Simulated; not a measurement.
# Zr₃O: a line through a two-coordinate scan, part 2 of 2

Aim: follow the energy of Zr₃O (P6_322, No. 182; 8 atoms in the cell) along one coordinate, c/a of the conventional cell at fixed volume, with the other held at shift of Zr1 along [1 0 0] = 0.05 Å.

DFT PBE, scalar-relativistic, plane waves, PAW. Earlier steps stand in the parts before.

**8. The run at (0.05 Å, 0.963)**

The COD entry's cell or inner coordinates are ideal or old and differ from later refinements, so a difference from it is no clean test against experiment.

input.yaml

```yaml
crystal:
  lattice:
    - [5.5723690329, 0.0, 0.0]
    - [-2.7861845164, 4.8258131417, 0.0]
    - [0.0, 0.0, 5.3656341417]
  atoms:
    - { symbol: Zr, position: [0.348294532, 0.0, 0.0] }
    - { symbol: Zr, position: [0.348294532, 0.348294532, 0.5] }
    - { symbol: Zr, position: [0.0, 0.348294532, 0.0] }
    - { symbol: Zr, position: [0.651705468, 0.0, 0.5] }
    - { symbol: Zr, position: [0.651705468, 0.651705468, 0.0] }
    - { symbol: Zr, position: [0.0, 0.651705468, 0.5] }
    - { symbol: O, position: [0.3333333333, 0.6666666667, 0.25] }
    - { symbol: O, position: [0.6666666667, 0.3333333333, 0.75] }
basis:
  ecutwfc: 520.0
kpoints:
  mp_grid: { grid: [9, 9, 8] }
hamiltonian:
  xc: pbe
  pseudopotentials: { kind: paw, paw: { folder: soft_1 } }
scf:
  occupations: { method: gaussian, width: 0.15 }
output:
  forces: true
  stress: true
  eigenvalues: true
```

On the command line:

```console
$ dft run input.yaml --threads 4 --pin off --max-ram 8192MiB --backend cpu --events-out ev --progress --plain --runs-dir out
```

The program printed (excerpt; [...] marks lines left out):

```text
[...]
SCF converged after 9 iterations
Free energy (F): -26244.071200 eV
[...]
E sigma→0 (E₀):  -26244.026492 eV
Entropy (-TS):   -0.089416 eV (-11.177 meV/atom)
Fermi energy:    14.629069 eV
[...]
--- Forces (eV/Å), atoms counted from 1 ---
  atom   1  Zr    -0.64280451     0.00000000    -0.00000000
  atom   2  Zr    -0.32140225    -0.55668503     0.00000000
  atom   3  Zr     0.32140225    -0.55668503     0.00000000
  atom   4  Zr     0.64280451    -0.00000000     0.00000000
  atom   5  Zr     0.32140225     0.55668503    -0.00000000
  atom   6  Zr    -0.32140225     0.55668503    -0.00000000
  atom   7  O     -0.00000000     0.00000000     0.00000000
  atom   8  O      0.00000000    -0.00000000    -0.00000000
[...]
--- Stress (GPa, compression-positive) ---
        3.284212      -0.000000       0.000000
       -0.000000       3.284212       0.000000
        0.000000       0.000000      -2.237676
  P = ⅓ Tr σ = 1.4436 GPa (14.436 kbar)
--- Band table (eV; the first three rows and the last of 60) ---
[...]
```

Run time: 14 s. Hardware: 4 threads of Arm Neoverse V1, shared host; peak memory 0.75 GiB.

That is 21 meV/atom from the zero.

**9. The run at (0.05 Å, 1.003)**

input.yaml: that of step 8 with these lines changed.

```diff
@@ -2,5 +2,5 @@
   lattice:
-    - [5.5723690329, 0.0, 0.0]
-    - [-2.7861845164, 4.8258131417, 0.0]
-    - [0.0, 0.0, 5.3656341417]
+    - [5.4972782768, 0.0, 0.0]
+    - [-2.7486391384, 4.7607826393, 0.0]
+    - [0.0, 0.0, 5.5132203838]
   atoms:
```

On the command line:

```console
$ dft run input.yaml --threads 4 --pin off --max-ram 8192MiB --backend cpu --events-out ev --progress --plain --runs-dir out
```

The program printed (excerpt; [...] marks lines left out):

```text
Warning: RAYON_NUM_THREADS=4 ignored (pool sized by the plan → 4); use --threads N
[...]
Pseudopotentials: kind: paw
Pseudopotential: Zr, paw, valence charge 12, recommended cutoff 420 eV (normal), <dir>
Pseudopotential: O, paw, valence charge 6, recommended cutoff 420 eV (normal), <dir>
Functional definition: PBE
[...]
Crystal: 8 atoms, lattice volume = 144.288 Å³
Basis set: ecut = 520 eV, 3843 PW (Γ), exchange–correlation on 90×90×90 points (8 copies of the dense FFT grid, shifted against one another)
Bands: 51, of which v1, the nominal top of the filled ones, is band 42 counted from 1 (41 counted from 0)
Symmetry: 12 space group operations
Space group: P6322 (ITA 182), of the structure as read, at distance tolerance 5.2e-5 Å
k-points: 60 of 648 (time reversal used)
[...]
SCF iter   1: F=—  HF=-26251.368486 eV  |F-HF|=—  |Δ(HF+E_count)|=         —  Δρ=1.46e-1  dr2=3.99e1  ethr=3.10e-3  ⟨swp⟩=6.6  Hψ=12164  notcnv=0
[...]
SCF converged after 8 iterations
Free energy (F): -26243.888552 eV
[...]
E sigma→0 (E₀):  -26243.842668 eV
Entropy (-TS):   -0.091769 eV (-11.471 meV/atom)
Fermi energy:    14.634063 eV
[...]
--- Forces (eV/Å), atoms counted from 1 ---
  atom   1  Zr    -0.62625540    -0.00000000     0.00000000
  atom   2  Zr    -0.31312770    -0.54235309     0.00000000
  atom   3  Zr     0.31312770    -0.54235309    -0.00000000
  atom   4  Zr     0.62625540    -0.00000000    -0.00000000
  atom   5  Zr     0.31312770     0.54235309     0.00000000
  atom   6  Zr    -0.31312770     0.54235309    -0.00000000
  atom   7  O     -0.00000000     0.00000000    -0.00000000
  atom   8  O      0.00000000    -0.00000000    -0.00000000
[...]
--- Stress (GPa, compression-positive) ---
        4.585845       0.000000      -0.000000
       -0.000000       4.585845       0.000000
       -0.000000      -0.000000      -4.595567
  P = ⅓ Tr σ = 1.5254 GPa (15.254 kbar)
--- Band table (eV; the first three rows and the last of 60) ---
[...]
```

Run time: 16 s. Hardware: 4 threads of Arm Neoverse V1, shared host; peak memory 0.76 GiB.

That is 44 meV/atom from the zero.

**10. The run at (0.05 Å, 1.043)**

input.yaml: that of step 9 with these lines changed.

```diff
@@ -2,5 +2,5 @@
   lattice:
-    - [5.4972782768, 0.0, 0.0]
-    - [-2.7486391384, 4.7607826393, 0.0]
-    - [0.0, 0.0, 5.5132203838]
+    - [5.4260781335, 0.0, 0.0]
+    - [-2.7130390668, 4.6991215066, 0.0]
+    - [0.0, 0.0, 5.6588568855]
   atoms:
```

On the command line:

```console
$ dft run input.yaml --threads 4 --pin off --max-ram 8192MiB --backend cpu --events-out ev --progress --plain --runs-dir out
```

The program printed (excerpt; [...] marks lines left out):

```text
[...]
SCF converged after 8 iterations
Free energy (F): -26243.636934 eV
[...]
E sigma→0 (E₀):  -26243.597933 eV
Entropy (-TS):   -0.078002 eV (-9.750 meV/atom)
Fermi energy:    14.637797 eV
[...]
--- Forces (eV/Å), atoms counted from 1 ---
  atom   1  Zr    -0.61100825    -0.00000000     0.00000000
  atom   2  Zr    -0.30550412    -0.52914866     0.00000000
  atom   3  Zr     0.30550412    -0.52914866    -0.00000000
  atom   4  Zr     0.61100825     0.00000000    -0.00000000
  atom   5  Zr     0.30550412     0.52914866     0.00000000
  atom   6  Zr    -0.30550412     0.52914866    -0.00000000
  atom   7  O     -0.00000000    -0.00000000    -0.00000000
  atom   8  O      0.00000000     0.00000000    -0.00000000
[...]
--- Stress (GPa, compression-positive) ---
        5.785994       0.000000       0.000000
        0.000000       5.785994      -0.000000
       -0.000000      -0.000000      -6.566486
  P = ⅓ Tr σ = 1.6685 GPa (16.685 kbar)
--- Band table (eV; the first three rows and the last of 60) ---
[...]
```

It took 15 s on 4 threads of Arm Neoverse V1, shared host; peak memory 0.76 GiB.

Energy on the map's scale: 76 meV/atom.

**11. The line in numbers**

The summary covers parts 1 to 2.

| c/a of the conventional cell at fixed volume | step | energy (meV/atom) | slope (meV/atom per unit) | pressure (GPa) | largest force on an atom (eV/Å) |
| --- | --- | --- | --- | --- | --- |
| 0.803 | 3 | 117 | −1933 | 2.17 | 0.477 |
| 0.843 | 5 | 54 | −1188 | 1.75 | 0.520 |
| 0.883 | 6 | 21 | −512 | 1.50 | 0.572 |
| 0.923 | 7 | 12 | 31 | 1.41 | 0.619 |
| 0.963 | 8 | 21 | 430 | 1.44 | 0.643 |
| 1.003 | 9 | 44 | 687 | 1.52 | 0.626 |
| 1.043 | 10 | 76 | 889 | 1.67 | 0.611 |

Energies count from the relaxed crystal. Slopes come from the forces (and the stress, where the cell changes), not from differences of energies.

```tsv
run	outcome
step 4, run with basis.precision f64, dispersion d3bj, hubbard.sites [{species: Zr, l: d, u_eff: 3.0}], hubbard.double_counting fll, eigensolver.kind davidson, ecutwfc left out (against step 3)	+1.93 eV/atom; the pressure goes from 2.2 to 1.7 GPa; the largest force goes from 0.48 to 0.58 eV/Å
```

Along the line the energy is lowest at 0.923, 12 meV/atom from the zero. A fit to energies and slopes at the lowest point and its two neighbours puts the minimum at 0.9203, with a curvature of about 12000 meV/atom per (unit)². The well is lopsided: two grid steps out, the energy rises by 43 meV/atom towards smaller values and 32 meV/atom towards larger ones. The highest point computed, at 0.803, lies 105 meV/atom above the lowest. This is one cut through a surface in two coordinates; the map's lowest point lies off it.
